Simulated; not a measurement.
# GeP+ (triplet): B2PLYP, RPA-PBE over a scan of the distance Ge1–P2, cc-pVDZ

How well do these functionals follow the top wave-function level for GeP+ (triplet) over a scan of the distance Ge1–P2?

Computed with an electronic-structure code, Gaussian basis. Level: cc-pVDZ, all electrons in the functionals, frozen cores in the correlation of double hybrids and RPA.

The runs, in order: B2PLYP, RPA-PBE, at 1.833 Å; 2.118 Å; 2.304 Å; 2.477 Å; 2.846 Å; 3.149 Å; 3.696 Å; 4.223 Å; 5.010 Å; 6.077 Å; 7.866 Å (not every functional at every point).

7 further runs of the same task are left out: 4 for a known fault of the program, 3 that didn't finish. Runs told in other sessions of the task aren't counted.

### 1 The system

The geometry derives from a PBE0/def2-TZVP stationary point (not a proven minimum). One bond is set to the value named and the two fragments are kept rigid. No spin-orbit coupling is included. The filled d shell of Ge may be among the frozen orbitals whatever the setting's name suggests.

2 atoms, charge 1, spin multiplicity 3.

Atoms are counted from 1 here; the program's logs count them from 0.

Bond lengths: Ge1–P2 2.304 Å.

No dispersion term is added.

The geometry shown and the zero of energy belong to the point 2.304 Å. The yardstick, FCI, and other wave-function levels (R restricted, U unrestricted, valence and pair active spaces) come from earlier runs.

### 2 B2PLYP, 1.833 Å

in.yaml

```yaml
crystal:
  periodic: [false, false, false]
  atoms:
    - {symbol: Ge, position_ang: [0.000000, 0.000000, 0.000000]}
    - {symbol: P, position_ang: [0.000000, 0.000000, 1.833000]}
basis:
  gaussian: {orbitals: cc-pVDZ}
total_charge: 1
magnetization: {spin_polarized: true, initial_magnetization: 2}
hamiltonian: {xc: {name: B2PLYP}}
correlation: {electrons: outside_noble_gas}
```

Started as:

```console
dft run in.yaml --threads 1 --pin off --events-out ev --progress --plain --max-ram 4096MiB --backend cpu
```

What it wrote:

```text
Functional definition: B2PLYP
  name "B2PLYP"
  cite "Grimme, J. Chem. Phys. 124, 034108 (2006) doi:10.1063/1.2148954"
  cite "Becke, Phys. Rev. A 38, 3098 (1988) doi:10.1103/PhysRevA.38.3098"
  cite "Lee, Yang & Parr, Phys. Rev. B 37, 785 (1988) doi:10.1103/PhysRevB.37.785"
  parameter a = 0.53
  parameter c = 0.27
  exchange = (1 - a)*b88_x + a*exact_x
  correlation = (1 - c)*lyp_c + c*(mp2_os + mp2_ss)
521 factors; integrals over basis functions are off by at most 1.1e-3 eV
mean field evaluation 1: about -65776.1145 eV, gradient 1.4e1 eV
mean field evaluation 2: about -65776.1875 eV, gradient 1.4e1 eV
mean field evaluation 4: about -65777.6887 eV, gradient 2.3e0 eV
mean field evaluation 8: about -65777.7316 eV, gradient 6.9e-2 eV
mean field evaluation 16: about -65777.7317 eV, gradient 6.0e-4 eV
mean field -65777.73174403 eV, -2417.2870558451 hartree, gradient 4.5e-6 eV, S^2 2.007527; 2 other end points of the search recorded, 0 dependent functions left out
19 core orbitals not correlated: weight in the atoms' cores, before any rotation towards them, 0.996 or more for the frozen orbitals, at most 0.004 for the correlated occupied ones
reference -65777.73185440 eV, -2417.2870599013 hartree; 5, 3 occupied and 21, 23 virtual orbitals, 521 factors
second order -4.98418686 eV of doubles, -0.00000000 eV of singles
Total energy: -65779.07758486 eV, -2417.3365145832 hartree
```

It took 2.2 s on 1 thread of AMD EPYC 7R13, shared host.

From the report: ⟨S²⟩ of the determinant 2.008 (pure triplet: 2.00).

### 3 B2PLYP, 2.118 Å

Changes to in.yaml since step 2:

```diff
@@ -4,3 +4,3 @@
     - {symbol: Ge, position_ang: [0.000000, 0.000000, 0.000000]}
-    - {symbol: P, position_ang: [0.000000, 0.000000, 1.833000]}
+    - {symbol: P, position_ang: [0.000000, 0.000000, 2.118000]}
 basis:
```

The command is unchanged.

What it wrote, cut to the lines that bear on the results:

```text
Functional definition: B2PLYP
  name "B2PLYP"
  cite "Grimme, J. Chem. Phys. 124, 034108 (2006) doi:10.1063/1.2148954"
  cite "Becke, Phys. Rev. A 38, 3098 (1988) doi:10.1103/PhysRevA.38.3098"
  cite "Lee, Yang & Parr, Phys. Rev. B 37, 785 (1988) doi:10.1103/PhysRevB.37.785"
[...]
521 factors; integrals over basis functions are off by at most 7.8e-4 eV
[...]
mean field -65779.71035126 eV, -2417.3597683198 hartree, gradient 9.9e-7 eV, S^2 2.006448; 5 other end points of the search recorded, 0 dependent functions left out
19 core orbitals not correlated: weight in the atoms' cores, before any rotation towards them, 0.999 or more for the frozen orbitals, at most 0.001 for the correlated occupied ones
reference -65779.71046672 eV, -2417.3597725627 hartree; 5, 3 occupied and 21, 23 virtual orbitals, 521 factors
second order -4.35447143 eV of doubles, -0.00000000 eV of singles
Total energy: -65780.88617400 eV, -2417.4029790086 hartree
```

Run time: 4.7 s. Hardware: 1 thread of AMD EPYC 7R13, shared host.

From the report: ⟨S²⟩ of the determinant 2.006 (pure triplet: 2.00).

### 4 B2PLYP, 2.304 Å

Changes to in.yaml since step 3:

```diff
@@ -4,3 +4,3 @@
     - {symbol: Ge, position_ang: [0.000000, 0.000000, 0.000000]}
-    - {symbol: P, position_ang: [0.000000, 0.000000, 2.118000]}
+    - {symbol: P, position_ang: [0.000000, 0.000000, 2.303500]}
 basis:
```

Launched as before.

What it wrote, cut to the lines that bear on the results:

```text
Functional definition: B2PLYP
  name "B2PLYP"
  cite "Grimme, J. Chem. Phys. 124, 034108 (2006) doi:10.1063/1.2148954"
  cite "Becke, Phys. Rev. A 38, 3098 (1988) doi:10.1103/PhysRevA.38.3098"
  cite "Lee, Yang & Parr, Phys. Rev. B 37, 785 (1988) doi:10.1103/PhysRevB.37.785"
[...]
521 factors; integrals over basis functions are off by at most 9.1e-4 eV
[...]
mean field -65780.02481922 eV, -2417.3713248042 hartree, gradient 5.3e-7 eV, S^2 2.007035; 8 other end points of the search recorded, 0 dependent functions left out
19 core orbitals not correlated: weight in the atoms' cores, before any rotation towards them, 0.999 or more for the frozen orbitals, at most 0.000 for the correlated occupied ones
reference -65780.02493717 eV, -2417.3713291389 hartree; 5, 3 occupied and 21, 23 virtual orbitals, 521 factors
second order -4.50309663 eV of doubles, -0.00000000 eV of singles
Total energy: -65781.24077326 eV, -2417.4160102910 hartree
```

Wall time 6 s (1 thread of AMD EPYC 7R13, shared host).

From the report: ⟨S²⟩ of the determinant 2.007 (pure triplet: 2.00).

### 5 B2PLYP, 2.477 Å

Changes to in.yaml since step 4:

```diff
@@ -4,3 +4,3 @@
     - {symbol: Ge, position_ang: [0.000000, 0.000000, 0.000000]}
-    - {symbol: P, position_ang: [0.000000, 0.000000, 2.303500]}
+    - {symbol: P, position_ang: [0.000000, 0.000000, 2.477000]}
 basis:
```

The command is unchanged.

What it wrote, cut to the lines that bear on the results:

```text
Functional definition: B2PLYP
  name "B2PLYP"
  cite "Grimme, J. Chem. Phys. 124, 034108 (2006) doi:10.1063/1.2148954"
  cite "Becke, Phys. Rev. A 38, 3098 (1988) doi:10.1103/PhysRevA.38.3098"
  cite "Lee, Yang & Parr, Phys. Rev. B 37, 785 (1988) doi:10.1103/PhysRevB.37.785"
[...]
521 factors; integrals over basis functions are off by at most 1.1e-3 eV
[...]
mean field -65779.89833239 eV, -2417.3666764988 hartree, gradient 4.5e-6 eV, S^2 2.008712; 4 other end points of the search recorded, 0 dependent functions left out
19 core orbitals not correlated: weight in the atoms' cores, before any rotation towards them, 1.000 or more for the frozen orbitals, at most 0.000 for the correlated occupied ones
reference -65779.89845223 eV, -2417.3666809030 hartree; 5, 3 occupied and 21, 23 virtual orbitals, 521 factors
second order -4.61974044 eV of doubles, -0.00000000 eV of singles
Total energy: -65781.14578215 eV, -2417.4125194321 hartree
```

Run time: 2.4 s. Hardware: 1 thread of AMD EPYC 7R13, shared host.

From the report: ⟨S²⟩ of the determinant 2.009 (pure triplet: 2.00).

From 2.304 Å: +0.095 eV.

### 6 B2PLYP, 2.846 Å

Changes to in.yaml since step 5:

```diff
@@ -4,3 +4,3 @@
     - {symbol: Ge, position_ang: [0.000000, 0.000000, 0.000000]}
-    - {symbol: P, position_ang: [0.000000, 0.000000, 2.477000]}
+    - {symbol: P, position_ang: [0.000000, 0.000000, 2.846000]}
 basis:
```

Launched as before.

What it wrote, cut to the lines that bear on the results:

```text
Functional definition: B2PLYP
  name "B2PLYP"
  cite "Grimme, J. Chem. Phys. 124, 034108 (2006) doi:10.1063/1.2148954"
  cite "Becke, Phys. Rev. A 38, 3098 (1988) doi:10.1103/PhysRevA.38.3098"
  cite "Lee, Yang & Parr, Phys. Rev. B 37, 785 (1988) doi:10.1103/PhysRevB.37.785"
[...]
521 factors; integrals over basis functions are off by at most 8.9e-4 eV
[...]
mean field -65779.16560852 eV, -2417.3397493934 hartree, gradient 7.4e-6 eV, S^2 2.069930; 9 other end points of the search recorded, 0 dependent functions left out
19 core orbitals not correlated: weight in the atoms' cores, before any rotation towards them, 1.000 or more for the frozen orbitals, at most 0.000 for the correlated occupied ones
reference -65779.16573369 eV, -2417.3397539933 hartree; 5, 3 occupied and 21, 23 virtual orbitals, 521 factors
second order -4.57742790 eV of doubles, -0.00000000 eV of singles
Total energy: -65780.40163922 eV, -2417.3851726838 hartree
```

It took 7 s on 1 thread of AMD EPYC 7R13, shared host.

From the report: ⟨S²⟩ of the determinant 2.070 (pure triplet: 2.00).

From 2.304 Å: +0.839 eV.

### 7 B2PLYP, 3.149 Å

Changes to in.yaml since step 6:

```diff
@@ -4,3 +4,3 @@
     - {symbol: Ge, position_ang: [0.000000, 0.000000, 0.000000]}
-    - {symbol: P, position_ang: [0.000000, 0.000000, 2.846000]}
+    - {symbol: P, position_ang: [0.000000, 0.000000, 3.149000]}
 basis:
```

Launched as before.

What it wrote, cut to the lines that bear on the results:

```text
Functional definition: B2PLYP
  name "B2PLYP"
  cite "Grimme, J. Chem. Phys. 124, 034108 (2006) doi:10.1063/1.2148954"
  cite "Becke, Phys. Rev. A 38, 3098 (1988) doi:10.1103/PhysRevA.38.3098"
  cite "Lee, Yang & Parr, Phys. Rev. B 37, 785 (1988) doi:10.1103/PhysRevB.37.785"
[...]
521 factors; integrals over basis functions are off by at most 7.3e-4 eV
[...]
mean field -65778.66838389 eV, -2417.3214767251 hartree, gradient 3.2e-6 eV, S^2 2.525256; 7 other end points of the search recorded, 0 dependent functions left out
19 core orbitals not correlated: weight in the atoms' cores, before any rotation towards them, 1.000 or more for the frozen orbitals, at most 0.000 for the correlated occupied ones
reference -65778.66851635 eV, -2417.3214815931 hartree; 5, 3 occupied and 21, 23 virtual orbitals, 521 factors
second order -3.89515410 eV of doubles, -0.00000000 eV of singles
Total energy: -65779.72020796 eV, -2417.3601305468 hartree
```

Wall time 7 s (1 thread of AMD EPYC 7R13, shared host).

From the report: ⟨S²⟩ of the determinant 2.525 (pure triplet: 2.00). The determinant of B2PLYP (⟨S²⟩ 2.53) is far from a pure spin state, so its energy mixes those of several spin states; that is harmless only where they are near-degenerate.

From 2.304 Å: +1.521 eV.

### 8 B2PLYP, 3.696 Å

Changes to in.yaml since step 7:

```diff
@@ -4,3 +4,3 @@
     - {symbol: Ge, position_ang: [0.000000, 0.000000, 0.000000]}
-    - {symbol: P, position_ang: [0.000000, 0.000000, 3.149000]}
+    - {symbol: P, position_ang: [0.000000, 0.000000, 3.696000]}
 basis:
```

The command is unchanged.

What it wrote, cut to the lines that bear on the results:

```text
Functional definition: B2PLYP
  name "B2PLYP"
  cite "Grimme, J. Chem. Phys. 124, 034108 (2006) doi:10.1063/1.2148954"
  cite "Becke, Phys. Rev. A 38, 3098 (1988) doi:10.1103/PhysRevA.38.3098"
  cite "Lee, Yang & Parr, Phys. Rev. B 37, 785 (1988) doi:10.1103/PhysRevB.37.785"
[...]
523 factors; integrals over basis functions are off by at most 2.5e-4 eV
[...]
mean field -65778.31993031 eV, -2417.3086712924 hartree, gradient 1.0e-8 eV, S^2 2.997375; 6 other end points of the search recorded, 0 dependent functions left out
19 core orbitals not correlated: weight in the atoms' cores, before any rotation towards them, 1.000 or more for the frozen orbitals, at most 0.000 for the correlated occupied ones
reference -65778.32007202 eV, -2417.3086765000 hartree; 5, 3 occupied and 21, 23 virtual orbitals, 523 factors
second order -3.37830777 eV of doubles, -0.00000000 eV of singles
Total energy: -65779.23221512 eV, -2417.3421971405 hartree
```

Run time: 8 s. Hardware: 1 thread of AMD EPYC 7R13, shared host.

From the report: ⟨S²⟩ of the determinant 2.997 (pure triplet: 2.00). The determinant of B2PLYP (⟨S²⟩ 3.00) is far from a pure spin state, so its energy mixes those of several spin states; that is harmless only where they are near-degenerate.

From 2.304 Å: +2.009 eV.

### 9 B2PLYP, 4.223 Å

Changes to in.yaml since step 8:

```diff
@@ -4,3 +4,3 @@
     - {symbol: Ge, position_ang: [0.000000, 0.000000, 0.000000]}
-    - {symbol: P, position_ang: [0.000000, 0.000000, 3.696000]}
+    - {symbol: P, position_ang: [0.000000, 0.000000, 4.223000]}
 basis:
```

Launched as before.

What it wrote, cut to the lines that bear on the results:

```text
Functional definition: B2PLYP
  name "B2PLYP"
  cite "Grimme, J. Chem. Phys. 124, 034108 (2006) doi:10.1063/1.2148954"
  cite "Becke, Phys. Rev. A 38, 3098 (1988) doi:10.1103/PhysRevA.38.3098"
  cite "Lee, Yang & Parr, Phys. Rev. B 37, 785 (1988) doi:10.1103/PhysRevB.37.785"
[...]
523 factors; integrals over basis functions are off by at most 2.1e-4 eV
[...]
mean field -65778.14309404 eV, -2417.3021726790 hartree, gradient 3.9e-6 eV, S^2 3.002747; 5 other end points of the search recorded, 0 dependent functions left out
19 core orbitals not correlated: weight in the atoms' cores, before any rotation towards them, 1.000 or more for the frozen orbitals, at most 0.000 for the correlated occupied ones
reference -65778.14324130 eV, -2417.3021780910 hartree; 5, 3 occupied and 21, 23 virtual orbitals, 523 factors
second order -3.32591114 eV of doubles, -0.00000000 eV of singles
Total energy: -65779.04123731 eV, -2417.3351788356 hartree
```

Run time: 5.5 s. Hardware: 1 thread of AMD EPYC 7R13, shared host.

From the report: ⟨S²⟩ of the determinant 3.003 (pure triplet: 2.00). The determinant of B2PLYP (⟨S²⟩ 3.00) is far from a pure spin state, so its energy mixes those of several spin states; that is harmless only where they are near-degenerate.

From 2.304 Å: +2.200 eV.

### 10 B2PLYP, 5.010 Å

Changes to in.yaml since step 9:

```diff
@@ -4,3 +4,3 @@
     - {symbol: Ge, position_ang: [0.000000, 0.000000, 0.000000]}
-    - {symbol: P, position_ang: [0.000000, 0.000000, 4.223000]}
+    - {symbol: P, position_ang: [0.000000, 0.000000, 5.010000]}
 basis:
```

The command is unchanged.

What it wrote, cut to the lines that bear on the results:

```text
Functional definition: B2PLYP
  name "B2PLYP"
  cite "Grimme, J. Chem. Phys. 124, 034108 (2006) doi:10.1063/1.2148954"
  cite "Becke, Phys. Rev. A 38, 3098 (1988) doi:10.1103/PhysRevA.38.3098"
  cite "Lee, Yang & Parr, Phys. Rev. B 37, 785 (1988) doi:10.1103/PhysRevB.37.785"
[...]
522 factors; integrals over basis functions are off by at most 1.5e-4 eV
[...]
mean field -65778.00878783 eV, -2417.2972370171 hartree, gradient 5.2e-10 eV, S^2 3.004111; 12 other end points of the search recorded, 0 dependent functions left out
19 core orbitals not correlated: weight in the atoms' cores, before any rotation towards them, 1.000 or more for the frozen orbitals, at most 0.000 for the correlated occupied ones
reference -65778.00894471 eV, -2417.2972427824 hartree; 5, 3 occupied and 21, 23 virtual orbitals, 522 factors
second order -3.27957869 eV of doubles, -0.00000000 eV of singles
Total energy: -65778.89443096 eV, -2417.3297838017 hartree
```

Run time: 15 s. Hardware: 1 thread of AMD EPYC 7R13, shared host.

From the report: ⟨S²⟩ of the determinant 3.004 (pure triplet: 2.00). The determinant of B2PLYP (⟨S²⟩ 3.00) is far from a pure spin state, so its energy mixes those of several spin states; that is harmless only where they are near-degenerate.

From 2.304 Å: +2.346 eV.

### 11 B2PLYP, 6.077 Å

Changes to in.yaml since step 10:

```diff
@@ -4,3 +4,3 @@
     - {symbol: Ge, position_ang: [0.000000, 0.000000, 0.000000]}
-    - {symbol: P, position_ang: [0.000000, 0.000000, 5.010000]}
+    - {symbol: P, position_ang: [0.000000, 0.000000, 6.077000]}
 basis:
```

Launched as before.

What it wrote, cut to the lines that bear on the results:

```text
Functional definition: B2PLYP
  name "B2PLYP"
  cite "Grimme, J. Chem. Phys. 124, 034108 (2006) doi:10.1063/1.2148954"
  cite "Becke, Phys. Rev. A 38, 3098 (1988) doi:10.1103/PhysRevA.38.3098"
  cite "Lee, Yang & Parr, Phys. Rev. B 37, 785 (1988) doi:10.1103/PhysRevB.37.785"
[...]
521 factors; integrals over basis functions are off by at most 1.2e-4 eV
[...]
mean field -65777.95882321 eV, -2417.2954008511 hartree, gradient 5.5e-10 eV, S^2 3.004255; 10 other end points of the search recorded, 0 dependent functions left out
19 core orbitals not correlated: weight in the atoms' cores, before any rotation towards them, 1.000 or more for the frozen orbitals, at most 0.000 for the correlated occupied ones
reference -65777.95899607 eV, -2417.2954072035 hartree; 5, 3 occupied and 21, 23 virtual orbitals, 521 factors
second order -3.25441693 eV of doubles, -0.00000000 eV of singles
Total energy: -65778.83768864 eV, -2417.3276985599 hartree
```

Wall time 17 s (1 thread of AMD EPYC 7R13, shared host).

From the report: ⟨S²⟩ of the determinant 3.004 (pure triplet: 2.00). The determinant of B2PLYP (⟨S²⟩ 3.00) is far from a pure spin state, so its energy mixes those of several spin states; that is harmless only where they are near-degenerate.

From 2.304 Å: +2.403 eV.

### 12 B2PLYP, 7.866 Å

Changes to in.yaml since step 11:

```diff
@@ -4,3 +4,3 @@
     - {symbol: Ge, position_ang: [0.000000, 0.000000, 0.000000]}
-    - {symbol: P, position_ang: [0.000000, 0.000000, 6.077000]}
+    - {symbol: P, position_ang: [0.000000, 0.000000, 7.866000]}
 basis:
```

The command is unchanged.

What it wrote, cut to the lines that bear on the results:

```text
Functional definition: B2PLYP
  name "B2PLYP"
  cite "Grimme, J. Chem. Phys. 124, 034108 (2006) doi:10.1063/1.2148954"
  cite "Becke, Phys. Rev. A 38, 3098 (1988) doi:10.1103/PhysRevA.38.3098"
  cite "Lee, Yang & Parr, Phys. Rev. B 37, 785 (1988) doi:10.1103/PhysRevB.37.785"
[...]
521 factors; integrals over basis functions are off by at most 9.9e-5 eV
[...]
mean field -65777.94788300 eV, -2417.2949988059 hartree, gradient 1.6e-6 eV, S^2 3.004252; 9 other end points of the search recorded, 0 dependent functions left out
19 core orbitals not correlated: weight in the atoms' cores, before any rotation towards them, 1.000 or more for the frozen orbitals, at most 0.000 for the correlated occupied ones
reference -65777.94807962 eV, -2417.2950060314 hartree; 5, 3 occupied and 21, 23 virtual orbitals, 521 factors
second order -3.24967515 eV of doubles, -0.00000000 eV of singles
Total energy: -65778.82549191 eV, -2417.3272503384 hartree
```

Run time: 28 s. Hardware: 1 thread of AMD EPYC 7R13, shared host.

From the report: ⟨S²⟩ of the determinant 3.004 (pure triplet: 2.00). The determinant of B2PLYP (⟨S²⟩ 3.00) is far from a pure spin state, so its energy mixes those of several spin states; that is harmless only where they are near-degenerate.

From 2.304 Å: +2.415 eV.

### 13 RPA-PBE, 1.833 Å

in.yaml

```yaml
crystal:
  periodic: [false, false, false]
  atoms:
    - {symbol: Ge, position_ang: [0.000000, 0.000000, 0.000000]}
    - {symbol: P, position_ang: [0.000000, 0.000000, 1.833000]}
basis:
  gaussian: {orbitals: cc-pVDZ}
total_charge: 1
magnetization: {spin_polarized: true, initial_magnetization: 2}
hamiltonian: {xc: {name: PBE}}
correlation: {method: rpa, electrons: outside_noble_gas}
```

Launched as before.

What it wrote, cut to the lines that bear on the results:

```text
Functional definition: PBE
  name "PBE"
  cite "Perdew, Burke & Ernzerhof, Phys. Rev. Lett. 77, 3865 (1996) doi:10.1103/PhysRevLett.77.3865"
  parent pbe
[...]
521 factors; integrals over basis functions are off by at most 1.1e-3 eV
[...]
mean field -65781.11872783 eV, -2417.4115252039 hartree, gradient 1.2e-6 eV, S^2 2.002335; 9 other end points of the search recorded, 0 dependent functions left out
19 core orbitals not correlated: weight in the atoms' cores, before any rotation towards them, 0.993 or more for the frozen orbitals, at most 0.006 for the correlated occupied ones
reference -65733.17470130 eV, -2415.6496147267 hartree; 5, 3 occupied and 21, 23 virtual orbitals, 521 factors
Total energy: -65740.37218614 eV, -2415.9141174159 hartree
```

It took 3.2 s on 1 thread of AMD EPYC 7R13, shared host.

From the report: ⟨S²⟩ of the determinant 2.002 (pure triplet: 2.00).

### 14 RPA-PBE, 2.118 Å

Changes to in.yaml since step 13:

```diff
@@ -4,3 +4,3 @@
     - {symbol: Ge, position_ang: [0.000000, 0.000000, 0.000000]}
-    - {symbol: P, position_ang: [0.000000, 0.000000, 1.833000]}
+    - {symbol: P, position_ang: [0.000000, 0.000000, 2.118000]}
 basis:
```

The command is unchanged.

What it wrote, cut to the lines that bear on the results:

```text
Functional definition: PBE
  name "PBE"
  cite "Perdew, Burke & Ernzerhof, Phys. Rev. Lett. 77, 3865 (1996) doi:10.1103/PhysRevLett.77.3865"
  parent pbe
[...]
521 factors; integrals over basis functions are off by at most 7.8e-4 eV
[...]
mean field -65782.84103437 eV, -2417.4748188019 hartree, gradient 2.5e-8 eV, S^2 2.004303; 10 other end points of the search recorded, 0 dependent functions left out
19 core orbitals not correlated: weight in the atoms' cores, before any rotation towards them, 0.998 or more for the frozen orbitals, at most 0.001 for the correlated occupied ones
reference -65735.39565828 eV, -2415.7312333902 hartree; 5, 3 occupied and 21, 23 virtual orbitals, 521 factors
Total energy: -65742.40138057 eV, -2415.9886889359 hartree
```

It took 9.5 s on 1 thread of AMD EPYC 7R13, shared host.

From the report: ⟨S²⟩ of the determinant 2.004 (pure triplet: 2.00).

### 15 RPA-PBE, 2.304 Å

Changes to in.yaml since step 14:

```diff
@@ -4,3 +4,3 @@
     - {symbol: Ge, position_ang: [0.000000, 0.000000, 0.000000]}
-    - {symbol: P, position_ang: [0.000000, 0.000000, 2.118000]}
+    - {symbol: P, position_ang: [0.000000, 0.000000, 2.303500]}
 basis:
```

Same command.

What it wrote, cut to the lines that bear on the results:

```text
Functional definition: PBE
  name "PBE"
  cite "Perdew, Burke & Ernzerhof, Phys. Rev. Lett. 77, 3865 (1996) doi:10.1103/PhysRevLett.77.3865"
  parent pbe
[...]
521 factors; integrals over basis functions are off by at most 9.1e-4 eV
[...]
mean field -65783.23300298 eV, -2417.4892233828 hartree, gradient 1.7e-6 eV, S^2 2.004429; 6 other end points of the search recorded, 0 dependent functions left out
19 core orbitals not correlated: weight in the atoms' cores, before any rotation towards them, 0.999 or more for the frozen orbitals, at most 0.001 for the correlated occupied ones
reference -65735.61233222 eV, -2415.7391960108 hartree; 5, 3 occupied and 21, 23 virtual orbitals, 521 factors
Total energy: -65742.79256582 eV, -2416.0030647284 hartree
```

It took 3.4 s on 1 thread of AMD EPYC 7R13, shared host.

From the report: ⟨S²⟩ of the determinant 2.004 (pure triplet: 2.00).

(Continued in part 2 of 2.)
